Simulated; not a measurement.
# CH₈BNSi: a spread of methods and bases

Aim: run CH₈BNSi under a spread of inputs, and see what each costs and gives.

Method: the settings change from run to run; program: unnamed code, Gaussian basis.

## Step 1: The relaxed structure

An earlier PBE0-D4 in a triple-zeta def2 set relaxation fixed the geometry.

12 atoms, charge 0, spin multiplicity 1.

Atoms are counted from 1 here; the program's logs count them from 0.

Bond lengths: B1–Si2 1.959 Å, B1–N4 1.623 Å, B1–H5 1.197 Å, B1–H6 1.199 Å, Si2–C3 1.872 Å, Si2–N4 1.867 Å, Si2–H7 1.491 Å, C3–H8 1.092 Å, C3–H9 1.094 Å, C3–H10 1.092 Å, N4–H11 1.010 Å, N4–H12 1.010 Å. Angles: Si2–B1–N4 62.0°, Si2–B1–H5 119.0°, Si2–B1–H6 116.3°, N4–B1–H5 112.8°, N4–B1–H6 111.8°, H5–B1–H6 120.2°, B1–Si2–C3 125.5°, B1–Si2–N4 50.1°, B1–Si2–H7 123.5°, C3–Si2–N4 108.5°, C3–Si2–H7 109.7°, N4–Si2–H7 104.7°, Si2–C3–H8 110.4°, Si2–C3–H9 109.7°, Si2–C3–H10 112.4°, H8–C3–H9 107.3°, H8–C3–H10 109.2°, H9–C3–H10 107.8° and more.

## Step 2: LC-wPBE/def2-mTZVPP

Options: atoms shaken by 0.15 Å, density fitting with def2-universal-jkfit.

in.yaml reads:

```yaml
crystal:
  periodic: [false, false, false]
  atoms:
    - {symbol: B, position_ang: [-1.426818, 0.809149, -0.857195]}
    - {symbol: Si, position_ang: [0.788466, 0.440104, -0.208173]}
    - {symbol: C, position_ang: [1.237435, -0.155780, 1.173274]}
    - {symbol: N, position_ang: [-0.611688, -0.689998, -0.874676]}
    - {symbol: H, position_ang: [-1.739472, 1.279902, -1.491784]}
    - {symbol: H, position_ang: [-2.180331, 0.956297, 0.158716]}
    - {symbol: H, position_ang: [1.287188, 0.297489, -1.283876]}
    - {symbol: H, position_ang: [0.474656, -0.079567, 2.206988]}
    - {symbol: H, position_ang: [2.079930, 0.392499, 1.723287]}
    - {symbol: H, position_ang: [1.843027, -0.995080, 1.352860]}
    - {symbol: H, position_ang: [-0.577332, -1.123651, -1.693832]}
    - {symbol: H, position_ang: [-1.222378, -1.444140, -0.085001]}
basis:
  gaussian: {orbitals: def2-mTZVPP, fitting: {mean_field: def2-universal-jkfit}}
hamiltonian: {xc: {name: LC-wPBE}}
output: {forces: true}
```

Command:

```sh
$ dft run in.yaml --threads 2 --pin off --events-out ev --progress --plain --max-ram 4352MiB
```

Standard output, shortened:

```text
Functional definition: LC-wPBE
  name "LC-wPBE"
  cite "Vydrov & Scuseria, J. Chem. Phys. 125, 234109 (2006) doi:10.1063/1.2409292"
  cite "Heyd & Scuseria, J. Chem. Phys. 120, 7274 (2004) doi:10.1063/1.1668634"
  cite "Ernzerhof & Perdew, J. Chem. Phys. 109, 3313 (1998) doi:10.1063/1.476928"
  cite "Perdew, Burke & Ernzerhof, Phys. Rev. Lett. 77, 3865 (1996) doi:10.1103/PhysRevLett.77.3865"
  parent pbe
[...]
499 factors; integrals over basis functions are off by at most 4.0e-1 eV
499 factors; integrals over basis functions are off by at most 7.6e-6 eV
[...]
mean field -11199.72774948 eV, -411.5824033454 hartree, gradient 4.2e-5 eV, S^2 0.000000; 0 other end points of the search recorded, 0 dependent functions left out
[...]
reference -11199.72774949 eV, -411.5824033456 hartree; 20, 20 occupied and 109, 109 virtual orbitals, 499 factors
Total energy: -11199.72774949 eV, -411.5824033456 hartree
Atom 0 at    -1.426818     0.809149    -0.857195 Å, force     9.091792   -12.455235    19.295476 eV/Å
Atom 1 at     0.788466     0.440104    -0.208173 Å, force   -11.320718     5.742150    -1.584217 eV/Å
Atom 2 at     1.237435    -0.155780     1.173274 Å, force     3.163940    -1.927468    14.440954 eV/Å
Atom 3 at    -0.611688    -0.689998    -0.874676 Å, force    -4.799513     0.561034     7.694034 eV/Å
Atom 4 at    -1.739472     1.279902    -1.491784 Å, force    -6.884917    11.263686   -17.157172 eV/Å
Atom 5 at    -2.180331     0.956297     0.158716 Å, force     1.050779    -0.688730    -0.821598 eV/Å
Atom 6 at     1.287188     0.297489    -1.283876 Å, force     5.815500    -1.237992    -8.739916 eV/Å
Atom 7 at     0.474656    -0.079567     2.206988 Å, force     1.785011    -0.374460    -3.603671 eV/Å
Atom 8 at     2.079930     0.392499     1.723287 Å, force    -1.081574     0.751885    -1.120902 eV/Å
Atom 9 at     1.843027    -0.995080     1.352860 Å, force    -0.017367    -2.486671    -0.516852 eV/Å
Atom 10 at    -0.577332    -1.123651    -1.693832 Å, force     0.421560    -2.422932    -4.445577 eV/Å
Atom 11 at    -1.222378    -1.444140    -0.085001 Å, force     2.775507     3.274734    -3.440559 eV/Å
Dipole moment:     0.448719    -0.738937     0.229827 e Å
```

It took 2.1 s on 2 threads of Arm Neoverse V1, shared host.

Largest force 24.700 eV/Å, dipole 4.30 D.

## Step 3: PBE0/cc-pVTZ

in.yaml reads:

```yaml
crystal:
  periodic: [false, false, false]
  atoms:
    - {symbol: B, position_ang: [-1.298538, 0.828187, -0.681987]}
    - {symbol: Si, position_ang: [0.583634, 0.465976, -0.277890]}
    - {symbol: C, position_ang: [1.248452, -0.120273, 1.370587]}
    - {symbol: N, position_ang: [-0.769948, -0.700574, -0.818617]}
    - {symbol: H, position_ang: [-1.582616, 1.316677, -1.737627]}
    - {symbol: H, position_ang: [-2.026963, 0.965264, 0.261034]}
    - {symbol: H, position_ang: [1.638258, 0.331381, -1.322809]}
    - {symbol: H, position_ang: [0.438375, -0.206636, 2.098478]}
    - {symbol: H, position_ang: [1.960010, 0.611882, 1.762262]}
    - {symbol: H, position_ang: [1.765400, -1.079552, 1.293814]}
    - {symbol: H, position_ang: [-0.738920, -1.092423, -1.748567]}
    - {symbol: H, position_ang: [-1.140144, -1.375110, -0.164376]}
basis:
  gaussian: {orbitals: cc-pVTZ}
hamiltonian: {xc: {name: PBE0}}
output: {forces: true}
```

Same command.

Standard output, shortened:

```text
Functional definition: PBE0
  name "PBE0"
  cite "Adamo & Barone, J. Chem. Phys. 110, 6158 (1999) doi:10.1063/1.478522"
  cite "Perdew, Burke & Ernzerhof, Phys. Rev. Lett. 77, 3865 (1996) doi:10.1103/PhysRevLett.77.3865"
  parent pbe
[...]
1327 factors; their error is unknown
[...]
mean field -11205.75474756 eV, -411.8038914394 hartree, gradient 2.3e-5 eV, S^2 0.000000; 0 other end points of the search recorded, 0 dependent functions left out
[...]
reference -11205.75477946 eV, -411.8038926119 hartree; 20, 20 occupied and 216, 216 virtual orbitals, 1327 factors
Total energy: -11205.75477946 eV, -411.8038926119 hartree
Atom 0 at    -1.298538     0.828187    -0.681987 Å, force    -0.088225    -0.000464    -0.023310 eV/Å
Atom 1 at     0.583634     0.465976    -0.277890 Å, force     0.059528     0.088435    -0.014307 eV/Å
Atom 2 at     1.248452    -0.120273     1.370587 Å, force     0.051177    -0.038936     0.111609 eV/Å
Atom 3 at    -0.769948    -0.700574    -0.818617 Å, force    -0.089909    -0.064387    -0.039072 eV/Å
Atom 4 at    -1.582616     1.316677    -1.737627 Å, force     0.008206    -0.009351     0.025804 eV/Å
Atom 5 at    -2.026963     0.965264     0.261034 Å, force     0.018013    -0.001483    -0.024908 eV/Å
Atom 6 at     1.638258     0.331381    -1.322809 Å, force     0.035528    -0.005121    -0.034098 eV/Å
Atom 7 at     0.438375    -0.206636     2.098478 Å, force     0.023346     0.000137    -0.011476 eV/Å
Atom 8 at     1.960010     0.611882     1.762262 Å, force    -0.014142    -0.017163    -0.004969 eV/Å
Atom 9 at     1.765400    -1.079552     1.293814 Å, force    -0.007844     0.021238     0.008975 eV/Å
Atom 10 at    -0.738920    -1.092423    -1.748567 Å, force    -0.005921     0.008047     0.034293 eV/Å
Atom 11 at    -1.140144    -1.375110    -0.164376 Å, force     0.010242     0.019049    -0.028542 eV/Å
Dipole moment:     0.237355    -0.646395     0.083483 e Å
```

Run time: 6 s. Hardware: 2 threads of Arm Neoverse V1, shared host; peak memory 0.6 GiB.

Largest force 0.129 eV/Å, dipole 3.33 D.

## Step 4: BHLYP/x2c-TZVPPall

Set apart from the defaults: D3(BJ) dispersion, high accuracy, the search for lower states set to light.

in.yaml, as its differences from that of step 3:

```diff
@@ -16,4 +16,6 @@
 basis:
-  gaussian: {orbitals: cc-pVTZ}
-hamiltonian: {xc: {name: PBE0}}
+  gaussian: {orbitals: x2c-TZVPPall}
+hamiltonian: {xc: {name: BHLYP}, dispersion: d3bj}
+accuracy: high
+scf: {lower_state_search: light}
 output: {forces: true}
```

The command is unchanged.

Standard output, shortened:

```text
Functional definition: BHLYP
  name "BHLYP"
  cite "Becke, J. Chem. Phys. 98, 1372 (1993) doi:10.1063/1.464304"
  cite "Becke, Phys. Rev. A 38, 3098 (1988) doi:10.1103/PhysRevA.38.3098"
  cite "Lee, Yang & Parr, Phys. Rev. B 37, 785 (1988) doi:10.1103/PhysRevB.37.785"
[...]
4400 factors; integrals over basis functions are off by at most 8.2e-9 eV
[...]
mean field -11229.09521809 eV, -412.6616379106 hartree, gradient 1.8e-8 eV, S^2 0.000000; 0 other end points of the search recorded, 0 dependent functions left out
[...]
reference -11229.09525028 eV, -412.6616390935 hartree; 20, 20 occupied and 227, 227 virtual orbitals, 4400 factors
Total energy: -11229.43031391 eV, -412.6739524551 hartree
Relativity: scalar
Atom 0 at    -1.298538     0.828187    -0.681987 Å, force    -0.166510     0.186157    -0.001759 eV/Å
Atom 1 at     0.583634     0.465976    -0.277890 Å, force     0.098280    -0.165527    -0.151648 eV/Å
Atom 2 at     1.248452    -0.120273     1.370587 Å, force     0.077094    -0.022319     0.165963 eV/Å
Atom 3 at    -0.769948    -0.700574    -0.818617 Å, force    -0.017612    -0.338653    -0.052991 eV/Å
Atom 4 at    -1.582616     1.316677    -1.737627 Å, force     0.049432    -0.125831     0.245772 eV/Å
Atom 5 at    -2.026963     0.965264     0.261034 Å, force     0.151621    -0.040725    -0.231683 eV/Å
Atom 6 at     1.638258     0.331381    -1.322809 Å, force    -0.180065     0.039183     0.206153 eV/Å
Atom 7 at     0.438375    -0.206636     2.098478 Å, force     0.231242     0.010010    -0.205012 eV/Å
Atom 8 at     1.960010     0.611882     1.762262 Å, force    -0.191307    -0.210142    -0.099949 eV/Å
Atom 9 at     1.765400    -1.079552     1.293814 Å, force    -0.152203     0.271297     0.027425 eV/Å
Atom 10 at    -0.738920    -1.092423    -1.748567 Å, force    -0.035927     0.136447     0.395052 eV/Å
Atom 11 at    -1.140144    -1.375110    -0.164376 Å, force     0.135954     0.260105    -0.297322 eV/Å
Dipole moment:     0.249825    -0.614480     0.080278 e Å
```

Run time: 38 s. Hardware: 2 threads of Arm Neoverse V1, shared host; peak memory 1.8 GiB.

Largest force 0.419 eV/Å, dipole 3.21 D.

## Step 5: B97/aug-pcseg-2

Options: multiplicity 3, atoms shaken by 0.03 Å.

in.yaml reads:

```yaml
crystal:
  periodic: [false, false, false]
  atoms:
    - {symbol: B, position_ang: [-1.313153, 0.862962, -0.664264]}
    - {symbol: Si, position_ang: [0.634909, 0.457772, -0.213480]}
    - {symbol: C, position_ang: [1.267783, -0.170274, 1.335837]}
    - {symbol: N, position_ang: [-0.775949, -0.639542, -0.838103]}
    - {symbol: H, position_ang: [-1.646118, 1.353281, -1.759591]}
    - {symbol: H, position_ang: [-2.040842, 0.973085, 0.249071]}
    - {symbol: H, position_ang: [1.682103, 0.341791, -1.292630]}
    - {symbol: H, position_ang: [0.487078, -0.191763, 2.125051]}
    - {symbol: H, position_ang: [2.008747, 0.607879, 1.754080]}
    - {symbol: H, position_ang: [1.741234, -1.086934, 1.260681]}
    - {symbol: H, position_ang: [-0.723568, -1.098439, -1.738258]}
    - {symbol: H, position_ang: [-1.134999, -1.353267, -0.192479]}
basis:
  gaussian: {orbitals: aug-pcseg-2}
magnetization: {spin_polarized: true, initial_magnetization: 2}
hamiltonian: {xc: {name: B97}}
```

The command is unchanged.

Standard output, shortened:

```text
Functional definition: B97
  name "B97"
  cite "Becke, J. Chem. Phys. 107, 8554 (1997) doi:10.1063/1.475007"
[...]
      + integral(e_c_pw_opposite_spin*poly(b97_u_opposite, cos0, cos1, cos2))
1420 factors; their error is unknown
[...]
mean field -11207.14384336 eV, -411.8549397684 hartree, gradient 5.6e-5 eV, S^2 2.004069; 3 other end points of the search recorded, 0 dependent functions left out
reference -11207.14396144 eV, -411.8549441080 hartree; 21, 19 occupied and 351, 353 virtual orbitals, 1420 factors
Total energy: -11207.14396144 eV, -411.8549441080 hartree
```

It took 60 s on 2 threads of Arm Neoverse V1, shared host; peak memory 1.1 GiB.

⟨S²⟩ 2.004.

## Step 6: RPBE/pcseg-2

Options: finite nuclei.

in.yaml reads:

```yaml
crystal:
  periodic: [false, false, false]
  atoms:
    - {symbol: B, position_ang: [-1.298538, 0.828187, -0.681987]}
    - {symbol: Si, position_ang: [0.583634, 0.465976, -0.277890]}
    - {symbol: C, position_ang: [1.248452, -0.120273, 1.370587]}
    - {symbol: N, position_ang: [-0.769948, -0.700574, -0.818617]}
    - {symbol: H, position_ang: [-1.582616, 1.316677, -1.737627]}
    - {symbol: H, position_ang: [-2.026963, 0.965264, 0.261034]}
    - {symbol: H, position_ang: [1.638258, 0.331381, -1.322809]}
    - {symbol: H, position_ang: [0.438375, -0.206636, 2.098478]}
    - {symbol: H, position_ang: [1.960010, 0.611882, 1.762262]}
    - {symbol: H, position_ang: [1.765400, -1.079552, 1.293814]}
    - {symbol: H, position_ang: [-0.738920, -1.092423, -1.748567]}
    - {symbol: H, position_ang: [-1.140144, -1.375110, -0.164376]}
basis:
  gaussian: {orbitals: pcseg-2, nuclear_model: gaussian}
hamiltonian: {xc: {name: RPBE}}
output: {forces: true}
```

Same command.

Standard output, shortened:

```text
Functional definition: RPBE
  name "RPBE"
  cite "Hammer, Hansen & Nørskov, Phys. Rev. B 59, 7413 (1999) doi:10.1103/PhysRevB.59.7413"
  cite "Perdew, Burke & Ernzerhof, Phys. Rev. Lett. 77, 3865 (1996) doi:10.1103/PhysRevLett.77.3865"
[...]
1164 factors; their error is unknown
[...]
mean field -11212.91074705 eV, -412.0668695701 hartree, gradient 3.0e-5 eV, S^2 0.000000; 0 other end points of the search recorded, 0 dependent functions left out
[...]
reference -11212.91080540 eV, -412.0668717144 hartree; 20, 20 occupied and 216, 216 virtual orbitals, 1164 factors
Total energy: -11212.91080540 eV, -412.0668717144 hartree
Atom 0 at    -1.298538     0.828187    -0.681987 Å, force    -0.235157     0.226256    -0.028791 eV/Å
Atom 1 at     0.583634     0.465976    -0.277890 Å, force     0.262131     0.403574    -0.024981 eV/Å
Atom 2 at     1.248452    -0.120273     1.370587 Å, force     0.058946    -0.047988     0.106760 eV/Å
Atom 3 at    -0.769948    -0.700574    -0.818617 Å, force    -0.083669    -0.145905    -0.063986 eV/Å
Atom 4 at    -1.582616     1.316677    -1.737627 Å, force    -0.044021     0.083206    -0.130938 eV/Å
Atom 5 at    -2.026963     0.965264     0.261034 Å, force    -0.099484     0.039362     0.115645 eV/Å
Atom 6 at     1.638258     0.331381    -1.322809 Å, force     0.155097    -0.028036    -0.154380 eV/Å
Atom 7 at     0.438375    -0.206636     2.098478 Å, force    -0.162153    -0.023572     0.180754 eV/Å
Atom 8 at     1.960010     0.611882     1.762262 Å, force     0.161459     0.154005     0.102990 eV/Å
Atom 9 at     1.765400    -1.079552     1.293814 Å, force     0.129745    -0.223703     0.010965 eV/Å
Atom 10 at    -0.738920    -1.092423    -1.748567 Å, force    -0.005492    -0.170301    -0.322123 eV/Å
Atom 11 at    -1.140144    -1.375110    -0.164376 Å, force    -0.137401    -0.266899     0.208087 eV/Å
Dipole moment:     0.223861    -0.640166     0.079532 e Å
```

Run time: 3.8 s. Hardware: 2 threads of Arm Neoverse V1, shared host.

Largest force 0.482 eV/Å, dipole 3.28 D.

## Step 7: PBE0/pcseg-2

This run has D3(BJ) dispersion.

in.yaml, as its differences from that of step 6:

```diff
@@ -16,4 +16,4 @@
 basis:
-  gaussian: {orbitals: pcseg-2, nuclear_model: gaussian}
-hamiltonian: {xc: {name: RPBE}}
+  gaussian: {orbitals: pcseg-2}
+hamiltonian: {xc: {name: PBE0}, dispersion: d3bj}
 output: {forces: true}
```

Launched as before.

Standard output, shortened:

```text
Functional definition: PBE0
  name "PBE0"
  cite "Adamo & Barone, J. Chem. Phys. 110, 6158 (1999) doi:10.1063/1.478522"
  cite "Perdew, Burke & Ernzerhof, Phys. Rev. Lett. 77, 3865 (1996) doi:10.1103/PhysRevLett.77.3865"
  parent pbe
[...]
1201 factors; their error is unknown
[...]
mean field -11205.91389533 eV, -411.8097400122 hartree, gradient 4.3e-5 eV, S^2 0.000000; 0 other end points of the search recorded, 0 dependent functions left out
[...]
reference -11205.91393974 eV, -411.8097416440 hartree; 20, 20 occupied and 216, 216 virtual orbitals, 1201 factors
Total energy: -11206.12220880 eV, -411.8173953910 hartree
Atom 0 at    -1.298538     0.828187    -0.681987 Å, force    -0.020070    -0.010967    -0.005594 eV/Å
Atom 1 at     0.583634     0.465976    -0.277890 Å, force     0.006284     0.006096     0.000920 eV/Å
Atom 2 at     1.248452    -0.120273     1.370587 Å, force     0.011078    -0.009970     0.020133 eV/Å
Atom 3 at    -0.769948    -0.700574    -0.818617 Å, force    -0.009603    -0.026738    -0.007757 eV/Å
Atom 4 at    -1.582616     1.316677    -1.737627 Å, force     0.010321    -0.009930     0.025989 eV/Å
Atom 5 at    -2.026963     0.965264     0.261034 Å, force     0.019970    -0.003216    -0.022669 eV/Å
Atom 6 at     1.638258     0.331381    -1.322809 Å, force    -0.006872     0.000629     0.006081 eV/Å
Atom 7 at     0.438375    -0.206636     2.098478 Å, force     0.022373     0.002682    -0.021418 eV/Å
Atom 8 at     1.960010     0.611882     1.762262 Å, force    -0.022179    -0.019332    -0.010673 eV/Å
Atom 9 at     1.765400    -1.079552     1.293814 Å, force    -0.014246     0.025859     0.003717 eV/Å
Atom 10 at    -0.738920    -1.092423    -1.748567 Å, force    -0.009444     0.014443     0.045302 eV/Å
Atom 11 at    -1.140144    -1.375110    -0.164376 Å, force     0.012388     0.030444    -0.034031 eV/Å
Dipole moment:     0.239717    -0.638969     0.080303 e Å
```

Run time: 6 s. Hardware: 2 threads of Arm Neoverse V1, shared host; peak memory 0.56 GiB.

Largest force 0.048 eV/Å, dipole 3.30 D.

## Step 8: RPBE/cc-pVTZ

Options: charge +1, multiplicity 2, coordinates scaled by 1.05, D3(BJ) with three-body dispersion.

in.yaml reads:

```yaml
crystal:
  periodic: [false, false, false]
  atoms:
    - {symbol: B, position_ang: [-1.363465, 0.869597, -0.716087]}
    - {symbol: Si, position_ang: [0.612816, 0.489275, -0.291785]}
    - {symbol: C, position_ang: [1.310875, -0.126287, 1.439116]}
    - {symbol: N, position_ang: [-0.808446, -0.735603, -0.859548]}
    - {symbol: H, position_ang: [-1.661747, 1.382511, -1.824508]}
    - {symbol: H, position_ang: [-2.128312, 1.013528, 0.274086]}
    - {symbol: H, position_ang: [1.720171, 0.347950, -1.388949]}
    - {symbol: H, position_ang: [0.460293, -0.216968, 2.203401]}
    - {symbol: H, position_ang: [2.058010, 0.642476, 1.850375]}
    - {symbol: H, position_ang: [1.853670, -1.133529, 1.358504]}
    - {symbol: H, position_ang: [-0.775866, -1.147044, -1.835995]}
    - {symbol: H, position_ang: [-1.197151, -1.443866, -0.172595]}
basis:
  gaussian: {orbitals: cc-pVTZ}
total_charge: 1
magnetization: {spin_polarized: true, initial_magnetization: 1}
hamiltonian: {xc: {name: RPBE}, dispersion: d3bjatm}
output: {forces: true}
```

Launched as before.

Standard output, shortened:

```text
Functional definition: RPBE
  name "RPBE"
  cite "Hammer, Hansen & Nørskov, Phys. Rev. B 59, 7413 (1999) doi:10.1103/PhysRevB.59.7413"
  cite "Perdew, Burke & Ernzerhof, Phys. Rev. Lett. 77, 3865 (1996) doi:10.1103/PhysRevLett.77.3865"
[...]
1306 factors; their error is unknown
[...]
mean field -11204.01305811 eV, -411.7398855326 hartree, gradient 5.9e-5 eV, S^2 0.752723; 1 other end points of the search recorded, 0 dependent functions left out
[...]
reference -11204.01310446 eV, -411.7398872360 hartree; 20, 19 occupied and 216, 217 virtual orbitals, 1306 factors
Total energy: -11205.28964867 eV, -411.7867993706 hartree
Atom 0 at    -1.363465     0.869597    -0.716087 Å, force    -3.073317    -1.627061    -0.946470 eV/Å
Atom 1 at     0.612816     0.489275    -0.291785 Å, force     2.350100    -3.022515     0.594552 eV/Å
Atom 2 at     1.310875    -0.126287     1.439116 Å, force    -0.369494     0.778056     0.770323 eV/Å
Atom 3 at    -0.808446    -0.735603    -0.859548 Å, force    -0.436544     1.036597    -0.009823 eV/Å
Atom 4 at    -1.661747     1.382511    -1.824508 Å, force     0.980217    -0.176392     0.952341 eV/Å
Atom 5 at    -2.128312     1.013528     0.274086 Å, force     1.285550     0.072072    -0.484327 eV/Å
Atom 6 at     1.720171     0.347950    -1.388949 Å, force    -0.936757     0.621982     0.462864 eV/Å
Atom 7 at     0.460293    -0.216968     2.203401 Å, force     1.009387     0.101539    -0.931350 eV/Å
Atom 8 at     2.058010     0.642476     1.850375 Å, force    -0.897357    -0.872779    -0.561889 eV/Å
Atom 9 at     1.853670    -1.133529     1.358504 Å, force    -0.709808     1.124150    -0.398798 eV/Å
Atom 10 at    -0.775866    -1.147044    -1.835995 Å, force     0.137439     0.793726     1.247096 eV/Å
Atom 11 at    -1.197151    -1.443866    -0.172595 Å, force     0.660583     1.170626    -0.694520 eV/Å
Dipole moment:    -0.002496    -0.288399    -0.100877 e Å
```

Wall time 7.5 s (2 threads of Arm Neoverse V1, shared host).

Largest force 3.875 eV/Å, ⟨S²⟩ 0.753.

(Part 1 of 2 ends here.)
